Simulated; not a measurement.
**F₂H₄N₂Si: single points with varied inputs**

How do the results and run time of F₂H₄N₂Si respond when the settings are drawn wide?

Program: an electronic-structure code, Gaussian basis. Level of theory: the settings change from run to run. These are calculated values, not measurements.

### 1 The relaxed structure

The geometry comes from an earlier relaxation with PBE0-D4 in a triple-zeta def2 set; it is a stationary point, not always the lowest conformer.

SMILES `N[Si](N)(F)F`, 9 atoms, charge 0, spin multiplicity 1.

Atoms are counted from 1 here; the program's logs count them from 0.

Bond lengths: N1–Si2 1.684 Å, N1–H6 1.005 Å, N1–H7 1.006 Å, Si2–N3 1.684 Å, Si2–F4 1.591 Å, Si2–F5 1.591 Å, N3–H8 1.005 Å, N3–H9 1.006 Å. Angles: Si2–N1–H6 121.6°, Si2–N1–H7 121.5°, H6–N1–H7 112.7°, N1–Si2–N3 110.3°, N1–Si2–F4 104.9°, N1–Si2–F5 116.6°, N3–Si2–F4 116.6°, N3–Si2–F5 104.9°, F4–Si2–F5 103.8°, Si2–N3–H8 121.6°, Si2–N3–H9 121.5°, H8–N3–H9 112.7°.

As a file:

```xyz
9
F2H4N2Si
N    -1.0348    0.6957   -0.7284
Si    0.4410    0.0186   -0.2823
N     0.3062   -0.7472    1.2113
F     0.8615   -0.8954   -1.5152
F     1.6642    1.0231   -0.1184
H    -1.5549    1.2843   -0.1011
H    -1.2690    0.8556   -1.6932
H    -0.4299   -1.4050    1.4009
H     1.1043   -0.8760    1.8094
```

### 2 B3LYP/6-31G

This run has charge +1, multiplicity 2, restricted open-shell orbitals, atoms shaken by 0.15 Å.

Input file in.yaml:

```yaml
crystal:
  periodic: [false, false, false]
  atoms:
    - {symbol: N, position_ang: [-1.025620, 0.752454, -0.932899]}
    - {symbol: Si, position_ang: [0.433442, -0.032863, 0.008383]}
    - {symbol: N, position_ang: [0.031397, -0.759673, 1.129605]}
    - {symbol: F, position_ang: [0.719756, -0.526236, -1.659391]}
    - {symbol: F, position_ang: [1.419663, 1.214048, -0.027154]}
    - {symbol: H, position_ang: [-1.593399, 1.525947, -0.072948]}
    - {symbol: H, position_ang: [-1.240359, 0.822913, -1.826673]}
    - {symbol: H, position_ang: [-0.453067, -1.428842, 1.650226]}
    - {symbol: H, position_ang: [1.064075, -0.785754, 1.785907]}
basis:
  gaussian: {orbitals: 6-31G}
total_charge: 1
magnetization: {spin_polarized: false, initial_magnetization: 1}
hamiltonian: {xc: {name: B3LYP}}
```

Launch:

```
$ dft run in.yaml --threads 4 --pin off --events-out ev --progress --plain --max-ram 10444MiB
```

What it wrote:

```text
Functional definition: B3LYP
  name "B3LYP"
  cite "Stephens, Devlin, Chabalowski & Frisch, J. Phys. Chem. 98, 11623 (1994) doi:10.1021/j100096a001"
  cite "Becke, Phys. Rev. A 38, 3098 (1988) doi:10.1103/PhysRevA.38.3098"
  cite "Lee, Yang & Parr, Phys. Rev. B 37, 785 (1988) doi:10.1103/PhysRevB.37.785"
  cite "Vosko, Wilk & Nusair, Can. J. Phys. 58, 1200 (1980) doi:10.1139/p80-159"
  parameter a0 = 0.2
  parameter ax = 0.72
  parameter ac = 0.81
  exchange = (1 - a0 - ax)*slater_x + ax*b88_x + a0*exact_x
  correlation = (1 - ac)*vwn_rpa_c + ac*lyp_c
685 factors; integrals over basis functions are off by at most 2.7e-4 eV
mean field evaluation 1: about -16323.0549 eV, gradient 1.0e2 eV
mean field evaluation 2: about -16323.1583 eV, gradient 1.0e2 eV
mean field evaluation 4: about -16335.5313 eV, gradient 5.9e1 eV
mean field evaluation 8: about -16342.4162 eV, gradient 2.2e0 eV
mean field evaluation 16: about -16342.4444 eV, gradient 6.6e-3 eV
mean field evaluation 32: about -16315.9861 eV, gradient 1.0e2 eV
mean field -16342.44436854 eV, -600.5737532372 hartree, gradient 5.2e-5 eV, S^2 0.750000; 2 other end points of the search recorded, 0 dependent functions left out
reference -16342.44457797 eV, -600.5737609337 hartree; 25, 24 occupied and 32, 33 virtual orbitals, 685 factors
Total energy: -16342.44457797 eV, -600.5737609337 hartree
```

It took 11 s on 4 threads of AMD EPYC, shared host.

### 3 r2SCAN/pcseg-2

This run has charge -1, multiplicity 2, coordinates scaled by 0.96, the search for lower states set to full.

Input file in.yaml:

```yaml
crystal:
  periodic: [false, false, false]
  atoms:
    - {symbol: N, position_ang: [-0.993418, 0.667866, -0.699286]}
    - {symbol: Si, position_ang: [0.423385, 0.017865, -0.271007]}
    - {symbol: N, position_ang: [0.293919, -0.717318, 1.162869]}
    - {symbol: F, position_ang: [0.827072, -0.859557, -1.454550]}
    - {symbol: F, position_ang: [1.597642, 0.982213, -0.113661]}
    - {symbol: H, position_ang: [-1.492712, 1.232943, -0.097027]}
    - {symbol: H, position_ang: [-1.218285, 0.821361, -1.625518]}
    - {symbol: H, position_ang: [-0.412745, -1.348837, 1.344890]}
    - {symbol: H, position_ang: [1.060103, -0.840984, 1.737065]}
basis:
  gaussian: {orbitals: pcseg-2}
total_charge: -1
magnetization: {spin_polarized: true, initial_magnetization: 1}
hamiltonian: {xc: {name: r2SCAN}}
scf: {lower_state_search: full}
```

The command is unchanged.

What it wrote, shortened:

```text
Functional definition: r2SCAN
  name "r2SCAN"
  cite "Furness, Kaplan, Ning, Perdew & Sun, J. Phys. Chem. Lett. 11, 8208 (2020) doi:10.1021/acs.jpclett.0c02405"
  cite "Furness, Kaplan, Ning, Perdew & Sun, J. Phys. Chem. Lett. 11, 9248 (2020) doi:10.1021/acs.jpclett.0c03077"
  parent r2scan
[...]
1080 factors; their error is unknown
[...]
mean field -16360.16956267 eV, -601.2251421069 hartree, gradient 2.6e-5 eV, S^2 0.751043; 8 other end points of the search recorded, 0 dependent functions left out
reference -16360.16958080 eV, -601.2251427733 hartree; 26, 25 occupied and 184, 185 virtual orbitals, 1080 factors
Total energy: -16360.16958080 eV, -601.2251427733 hartree
```

It took 1.9 min on 4 threads of AMD EPYC, shared host; peak memory 0.62 GiB.

⟨S²⟩ 0.751.

### 4 BHLYP/6-31G*

Set apart from the defaults: high accuracy.

Input file in.yaml:

```yaml
crystal:
  periodic: [false, false, false]
  atoms:
    - {symbol: N, position_ang: [-1.034811, 0.695694, -0.728423]}
    - {symbol: Si, position_ang: [0.441026, 0.018609, -0.282299]}
    - {symbol: N, position_ang: [0.306166, -0.747206, 1.211322]}
    - {symbol: F, position_ang: [0.861533, -0.895372, -1.515156]}
    - {symbol: F, position_ang: [1.664211, 1.023139, -0.118397]}
    - {symbol: H, position_ang: [-1.554908, 1.284316, -0.101069]}
    - {symbol: H, position_ang: [-1.269047, 0.855585, -1.693248]}
    - {symbol: H, position_ang: [-0.429942, -1.405039, 1.400927]}
    - {symbol: H, position_ang: [1.104274, -0.876025, 1.809443]}
basis:
  gaussian: {orbitals: "6-31G*"}
hamiltonian: {xc: {name: BHLYP}}
accuracy: high
output: {forces: true}
```

The command is unchanged.

What it wrote, shortened:

```text
Functional definition: BHLYP
  name "BHLYP"
  cite "Becke, J. Chem. Phys. 98, 1372 (1993) doi:10.1063/1.464304"
  cite "Becke, Phys. Rev. A 38, 3098 (1988) doi:10.1103/PhysRevA.38.3098"
  cite "Lee, Yang & Parr, Phys. Rev. B 37, 785 (1988) doi:10.1103/PhysRevB.37.785"
[...]
1924 factors; integrals over basis functions are off by at most 3.0e-9 eV
[...]
mean field -16357.69474363 eV, -601.1341941846 hartree, gradient 4.6e-8 eV, S^2 0.000000; 0 other end points of the search recorded, 0 dependent functions left out
[...]
reference -16357.69476949 eV, -601.1341951351 hartree; 25, 25 occupied and 62, 62 virtual orbitals, 1924 factors
Total energy: -16357.69476949 eV, -601.1341951351 hartree
Atom 0 at    -1.034811     0.695694    -0.728423 Å, force    -0.199668     0.139918    -0.063632 eV/Å
Atom 1 at     0.441026     0.018609    -0.282299 Å, force     0.073041     0.004049    -0.047506 eV/Å
Atom 2 at     0.306166    -0.747206     1.211322 Å, force    -0.011507    -0.151558     0.201003 eV/Å
Atom 3 at     0.861533    -0.895372    -1.515156 Å, force     0.002991    -0.016123    -0.022748 eV/Å
Atom 4 at     1.664211     1.023139    -0.118397 Å, force     0.020689     0.017414     0.007337 eV/Å
Atom 5 at    -1.554908     1.284316    -0.101069 Å, force     0.081098    -0.102432    -0.105542 eV/Å
Atom 6 at    -1.269047     0.855585    -1.693248 Å, force     0.044131    -0.019418     0.162278 eV/Å
Atom 7 at    -0.429942    -1.405039     1.400927 Å, force     0.120987     0.113561    -0.025885 eV/Å
Atom 8 at     1.104274    -0.876025     1.809443 Å, force    -0.131762     0.014591    -0.105304 eV/Å
Dipole moment:    -0.438063    -0.024133     0.284891 e Å
```

Wall time 16 s (4 threads of AMD EPYC, shared host).

Largest force 0.252 eV/Å, dipole 2.51 D.

### 5 wB97X-V/cc-pVTZ

in.yaml, as its differences from that of step 4:

```diff
@@ -13,5 +13,4 @@
 basis:
-  gaussian: {orbitals: "6-31G*"}
-hamiltonian: {xc: {name: BHLYP}}
-accuracy: high
+  gaussian: {orbitals: cc-pVTZ}
+hamiltonian: {xc: {name: wB97X-V}}
 output: {forces: true}
```

The command is unchanged.

What it wrote, shortened:

```text
Functional definition: wB97X-V
  name "wB97X-V"
  cite "Mardirossian & Head-Gordon, Phys. Chem. Chem. Phys. 16, 9904 (2014) doi:10.1039/C3CP54374A"
  cite "Becke, J. Chem. Phys. 107, 8554 (1997) doi:10.1063/1.475007"
  cite "Vydrov & Van Voorhis, J. Chem. Phys. 133, 244103 (2010) doi:10.1063/1.3521275"
[...]
      + integral(e_c_pw_opposite_spin*poly(b97_u_opposite, cos0, cos1)) + vv10(b, c)
1166 factors; their error is unknown
244 factors; integrals over basis functions are off by at most 6.0e-6 eV
[...]
mean field -16361.97955143 eV, -601.2916579669 hartree, gradient 2.9e-5 eV, S^2 0.000000; 0 other end points of the search recorded, 0 dependent functions left out
[...]
reference -16361.97954966 eV, -601.2916579020 hartree; 25, 25 occupied and 185, 185 virtual orbitals, 1166 factors
Total energy: -16361.97954966 eV, -601.2916579020 hartree
Atom 0 at    -1.034811     0.695694    -0.728423 Å, force    -0.241415     0.113832    -0.086410 eV/Å
Atom 1 at     0.441026     0.018609    -0.282299 Å, force    -0.201884    -0.011097     0.131290 eV/Å
Atom 2 at     0.306166    -0.747206     1.211322 Å, force    -0.009552    -0.127665     0.249657 eV/Å
Atom 3 at     0.861533    -0.895372    -1.515156 Å, force     0.129951    -0.285537    -0.369451 eV/Å
Atom 4 at     1.664211     1.023139    -0.118397 Å, force     0.367220     0.312912     0.046110 eV/Å
Atom 5 at    -1.554908     1.284316    -0.101069 Å, force    -0.029458     0.021393     0.014393 eV/Å
Atom 6 at    -1.269047     0.855585    -1.693248 Å, force    -0.012247     0.012455    -0.027085 eV/Å
Atom 7 at    -0.429942    -1.405039     1.400927 Å, force    -0.023344    -0.024306     0.019943 eV/Å
Atom 8 at     1.104274    -0.876025     1.809443 Å, force     0.020728    -0.011986     0.021553 eV/Å
Dipole moment:    -0.423424    -0.023326     0.275370 e Å
```

Wall time 24 s (4 threads of AMD EPYC, shared host); peak memory 0.63 GiB.

Largest force 0.485 eV/Å, dipole 2.43 D.

### 6 B3LYP5/def2-SVPD

Set apart from the defaults: atoms shaken by 0.08 Å.

Input file in.yaml:

```yaml
crystal:
  periodic: [false, false, false]
  atoms:
    - {symbol: N, position_ang: [-0.904473, 0.788404, -0.856866]}
    - {symbol: Si, position_ang: [0.512026, -0.070702, -0.324482]}
    - {symbol: N, position_ang: [0.392266, -0.824351, 1.245719]}
    - {symbol: F, position_ang: [0.784392, -0.872827, -1.652327]}
    - {symbol: F, position_ang: [1.637306, 1.034779, -0.042189]}
    - {symbol: H, position_ang: [-1.700301, 1.169279, -0.038391]}
    - {symbol: H, position_ang: [-1.313839, 0.849037, -1.580803]}
    - {symbol: H, position_ang: [-0.358330, -1.502266, 1.405911]}
    - {symbol: H, position_ang: [1.093003, -0.829795, 1.823579]}
basis:
  gaussian: {orbitals: def2-SVPD}
hamiltonian: {xc: {name: B3LYP5}}
output: {forces: true}
```

The command is unchanged.

What it wrote, shortened:

```text
Functional definition: B3LYP5
  name "B3LYP5"
  cite "Stephens, Devlin, Chabalowski & Frisch, J. Phys. Chem. 98, 11623 (1994) doi:10.1021/j100096a001"
  cite "Becke, Phys. Rev. A 38, 3098 (1988) doi:10.1103/PhysRevA.38.3098"
  cite "Lee, Yang & Parr, Phys. Rev. B 37, 785 (1988) doi:10.1103/PhysRevB.37.785"
  cite "Vosko, Wilk & Nusair, Can. J. Phys. 58, 1200 (1980) doi:10.1139/p80-159"
[...]
1213 factors; their error is unknown
[...]
mean field -16346.87979319 eV, -600.7367520865 hartree, gradient 1.1e-5 eV, S^2 0.000000; 0 other end points of the search recorded, 0 dependent functions left out
[...]
reference -16346.88005568 eV, -600.7367617330 hartree; 25, 25 occupied and 117, 117 virtual orbitals, 1213 factors
Total energy: -16346.88005568 eV, -600.7367617330 hartree
Atom 0 at    -0.904473     0.788404    -0.856866 Å, force     3.748858     0.179785    17.237022 eV/Å
Atom 1 at     0.512026    -0.070702    -0.324482 Å, force    -2.630383     1.653004     1.810612 eV/Å
Atom 2 at     0.392266    -0.824351     1.245719 Å, force    -5.768463    -0.024766    -5.868967 eV/Å
Atom 3 at     0.784392    -0.872827    -1.652327 Å, force     1.135012    -1.406484    -1.301540 eV/Å
Atom 4 at     1.637306     1.034779    -0.042189 Å, force     1.204478     0.268526    -0.082065 eV/Å
Atom 5 at    -1.700301     1.169279    -0.038391 Å, force     3.408638    -1.430715    -2.969611 eV/Å
Atom 6 at    -1.313839     0.849037    -1.580803 Å, force    -6.754390     0.654040   -13.338972 eV/Å
Atom 7 at    -0.358330    -1.502266     1.405911 Å, force     0.613386     0.277616     0.174258 eV/Å
Atom 8 at     1.093003    -0.829795     1.823579 Å, force     5.042864    -0.171007     4.339264 eV/Å
Dipole moment:    -0.419641    -0.263176     0.347701 e Å
```

Wall time 9.5 s (4 threads of AMD EPYC, shared host).

Largest force 17.641 eV/Å, dipole 2.91 D.

### 7 RPBE/def2-TZVP

Options: D3(BJ) with three-body dispersion.

Input file in.yaml:

```yaml
crystal:
  periodic: [false, false, false]
  atoms:
    - {symbol: N, position_ang: [-1.034811, 0.695694, -0.728423]}
    - {symbol: Si, position_ang: [0.441026, 0.018609, -0.282299]}
    - {symbol: N, position_ang: [0.306166, -0.747206, 1.211322]}
    - {symbol: F, position_ang: [0.861533, -0.895372, -1.515156]}
    - {symbol: F, position_ang: [1.664211, 1.023139, -0.118397]}
    - {symbol: H, position_ang: [-1.554908, 1.284316, -0.101069]}
    - {symbol: H, position_ang: [-1.269047, 0.855585, -1.693248]}
    - {symbol: H, position_ang: [-0.429942, -1.405039, 1.400927]}
    - {symbol: H, position_ang: [1.104274, -0.876025, 1.809443]}
basis:
  gaussian: {orbitals: def2-TZVP}
hamiltonian: {xc: {name: RPBE}, dispersion: d3bjatm}
output: {forces: true}
```

The command is unchanged.

What it wrote, shortened:

```text
Functional definition: RPBE
  name "RPBE"
  cite "Hammer, Hansen & Nørskov, Phys. Rev. B 59, 7413 (1999) doi:10.1103/PhysRevB.59.7413"
  cite "Perdew, Burke & Ernzerhof, Phys. Rev. Lett. 77, 3865 (1996) doi:10.1103/PhysRevLett.77.3865"
[...]
1050 factors; their error is unknown
[...]
mean field -16364.65858015 eV, -601.3901104564 hartree, gradient 6.0e-5 eV, S^2 0.000000; 0 other end points of the search recorded, 0 dependent functions left out
[...]
reference -16364.65861832 eV, -601.3901118592 hartree; 25, 25 occupied and 160, 160 virtual orbitals, 1050 factors
Total energy: -16365.59785621 eV, -601.4246282151 hartree
Atom 0 at    -1.034811     0.695694    -0.728423 Å, force    -0.266340    -0.071328     0.005115 eV/Å
Atom 1 at     0.441026     0.018609    -0.282299 Å, force    -0.333655    -0.018362     0.216985 eV/Å
Atom 2 at     0.306166    -0.747206     1.211322 Å, force    -0.117376     0.050183     0.244462 eV/Å
Atom 3 at     0.861533    -0.895372    -1.515156 Å, force     0.219681    -0.545534    -0.720662 eV/Å
Atom 4 at     1.664211     1.023139    -0.118397 Å, force     0.703606     0.596387     0.120204 eV/Å
Atom 5 at    -1.554908     1.284316    -0.101069 Å, force    -0.167275     0.210602     0.218249 eV/Å
Atom 6 at    -1.269047     0.855585    -1.693248 Å, force    -0.068317     0.057723    -0.332049 eV/Å
Atom 7 at    -0.429942    -1.405039     1.400927 Å, force    -0.250143    -0.233603     0.053212 eV/Å
Atom 8 at     1.104274    -0.876025     1.809443 Å, force     0.279820    -0.046067     0.194484 eV/Å
Dipole moment:    -0.416979    -0.022971     0.271178 e Å
```

Wall time 7 s (4 threads of AMD EPYC, shared host).

Largest force 0.930 eV/Å, dipole 2.39 D.

### 8 revPBE/def2-TZVP

Set apart from the defaults: charge -1, multiplicity 2, density fitting with def2-universal-jkfit, a grid of angular degree 11, finite nuclei.

in.yaml, as its differences from that of step 7:

```diff
@@ -13,4 +13,5 @@
 basis:
-  gaussian: {orbitals: def2-TZVP}
-hamiltonian: {xc: {name: RPBE}, dispersion: d3bjatm}
-output: {forces: true}
+  gaussian: {orbitals: def2-TZVP, fitting: {mean_field: def2-universal-jkfit}, final_grid: {core_spheres: 5, valence_spheres: 4, degree: 11}, nuclear_model: gaussian}
+total_charge: -1
+magnetization: {spin_polarized: true, initial_magnetization: 1}
+hamiltonian: {xc: {name: revPBE}}
```

Launched as before.

What it wrote:

```text
Functional definition: revPBE
  name "revPBE"
  cite "Zhang & Yang, Phys. Rev. Lett. 80, 890 (1998) doi:10.1103/PhysRevLett.80.890"
  cite "Perdew, Burke & Ernzerhof, Phys. Rev. Lett. 77, 3865 (1996) doi:10.1103/PhysRevLett.77.3865"
  parameter kappa = 1.245
  parameter beta = 0.06672455060314922
  exchange = pbe_x(kappa = kappa, mu = beta*pi^2/3)
  correlation = pbe_c(beta = beta)
508 factors; integrals over basis functions are off by at most 1.6e0 eV
mean field evaluation 1: about -16347.9947 eV, gradient 5.6e1 eV
mean field evaluation 2: about -16304.7613 eV, gradient 1.1e2 eV
mean field evaluation 4: about -16359.4348 eV, gradient 1.2e1 eV
mean field evaluation 8: about -16359.8301 eV, gradient 8.0e-1 eV
mean field evaluation 16: about -16359.8335 eV, gradient 1.7e-3 eV
mean field evaluation 32: about -16359.1014 eV, gradient 2.6e-2 eV
mean field -16359.83349190 eV, -601.2127917338 hartree, gradient 1.8e-5 eV, S^2 0.750682; 3 other end points of the search recorded, 0 dependent functions left out
reference -16359.83361591 eV, -601.2127962911 hartree; 26, 25 occupied and 159, 160 virtual orbitals, 508 factors
Total energy: -16359.83361591 eV, -601.2127962911 hartree
```

Wall time 17 s (4 threads of AMD EPYC, shared host).

⟨S²⟩ 0.751.

### 9 B97M-V/ANO-RCC-VTZP

in.yaml, as its differences from that of step 8:

```diff
@@ -13,5 +13,3 @@
 basis:
-  gaussian: {orbitals: def2-TZVP, fitting: {mean_field: def2-universal-jkfit}, final_grid: {core_spheres: 5, valence_spheres: 4, degree: 11}, nuclear_model: gaussian}
-total_charge: -1
-magnetization: {spin_polarized: true, initial_magnetization: 1}
-hamiltonian: {xc: {name: revPBE}}
+  gaussian: {orbitals: ANO-RCC-VTZP}
+hamiltonian: {xc: {name: B97M-V}}
```

The command is unchanged.

What it wrote, shortened:

```text
Functional definition: B97M-V
  name "B97M-V"
  cite "Mardirossian & Head-Gordon, J. Chem. Phys. 142, 074111 (2015) doi:10.1063/1.4907719"
  cite "Becke, J. Chem. Phys. 107, 8554 (1997) doi:10.1063/1.475007"
  cite "Vydrov & Van Voorhis, J. Chem. Phys. 133, 244103 (2010) doi:10.1063/1.3521275"
  # Of w^i u^j: cxij and so on, Table III.
[...]
  gx(w, u) = cx00 + cx01*u + cx02*u^2 + (cx10 + cx11*u)*w
  gss(w, u) = css00 + css02*u^2 + css10*w + (css32*w^3 + css42*w^4)*u^2
  gos(w, u) = cos00 + cos01*u + cos03*u^3 + cos10*w + cos32*w^3*u^2
[...]
      + integral(e_c_pw_mod_opposite_spin*gos(b97_w_opposite, b97_u_opposite)) + vv10(b, c)
1477 factors; their error is unknown
[...]
mean field -16385.30360244 eV, -602.1488010319 hartree, gradient 3.6e-5 eV, S^2 0.000000; 0 other end points of the search recorded, 0 dependent functions left out
reference -16385.30369519 eV, -602.1488044405 hartree; 25, 25 occupied and 185, 185 virtual orbitals, 1477 factors
Total energy: -16385.30369519 eV, -602.1488044405 hartree
Relativity: scalar
```

Wall time 34 s (4 threads of AMD EPYC, shared host).

### 10 r2SCANh/def2-TZVPD

This run has D3(BJ) dispersion.

in.yaml, as its differences from that of step 9:

```diff
@@ -13,3 +13,3 @@
 basis:
-  gaussian: {orbitals: ANO-RCC-VTZP}
-hamiltonian: {xc: {name: B97M-V}}
+  gaussian: {orbitals: def2-TZVPD}
+hamiltonian: {xc: {name: r2SCANh}, dispersion: d3bj}
```

The command is unchanged.

What it wrote, shortened:

```text
Warning: the engine holds no damping parameters fitted to this dispersion correction and functional, so the run takes those fitted to r2scanh beside the three-body term, which d3bj leaves out (hamiltonian.dispersion, under Limitations)
Functional definition: r2SCANh
  name "r2SCANh"
  cite "Bursch, Neugebauer, Ehlert & Grimme, J. Chem. Phys. 156, 134105 (2022) doi:10.1063/5.0086040"
  cite "Furness, Kaplan, Ning, Perdew & Sun, J. Phys. Chem. Lett. 11, 8208 (2020) doi:10.1021/acs.jpclett.0c02405"
  cite "Furness, Kaplan, Ning, Perdew & Sun, J. Phys. Chem. Lett. 11, 9248 (2020) doi:10.1021/acs.jpclett.0c03077"
  parent r2scan
[...]
1231 factors; their error is unknown
[...]
mean field -16361.74236690 eV, -601.2829415961 hartree, gradient 3.4e-5 eV, S^2 0.000000; 0 other end points of the search recorded, 0 dependent functions left out
reference -16361.74238446 eV, -601.2829422416 hartree; 25, 25 occupied and 208, 208 virtual orbitals, 1231 factors
Total energy: -16361.78761315 eV, -601.2846043651 hartree
```

Run time: 16 s. Hardware: 4 threads of AMD EPYC, shared host; peak memory 0.47 GiB.

### 11 All runs side by side

```csv
level,charge,multiplicity,geometry,functions,energy (eV),time
B3LYP/6-31G,1,2,shaken,57,-16342.445,11 s
r2SCAN/pcseg-2,-1,2,scaled,210,-16360.170,1.9 min
BHLYP/6-31G*,0,1,relaxed,87,-16357.695,16 s
wB97X-V/cc-pVTZ,0,1,relaxed,210,-16361.980,24 s
B3LYP5/def2-SVPD,0,1,shaken,142,-16346.880,9.5 s
RPBE/def2-TZVP,0,1,relaxed,185,-16365.598,7 s
revPBE/def2-TZVP,-1,2,relaxed,185,-16359.834,17 s
B97M-V/ANO-RCC-VTZP,0,1,relaxed,210,-16385.304,34 s
r2SCANh/def2-TZVPD,0,1,relaxed,233,-16361.788,16 s
```

### 12 Results

| quantity | value |
| --- | --- |
| runs | 9 |
| quickest | RPBE/def2-TZVP, 7 s |
| slowest | r2SCAN/pcseg-2, 1.9 min |
| spread of total energies, same state and geometry | 27.6 eV |
| dipole, same state and geometry | 2.39 to 2.51 D |

**Reading.** r2SCAN/pcseg-2 took 16 times as long as RPBE/def2-TZVP. The jobs differ in tasks and options as well as level. Some of these runs are scalar-relativistic and others not, which shifts the totals of all-electron atoms past neon by eV; core potentials, where a basis has them, take the core out of the total altogether. At the PBE0-D4/def2-TZVP geometry and in the same state, runs without warnings or point charges leave forces up to 0.93 eV/Å (RPBE/def2-TZVP), against 17.6 eV/Å where the atoms were moved. At that geometry and state the dipole changes by 5 % between the lowest and highest value.
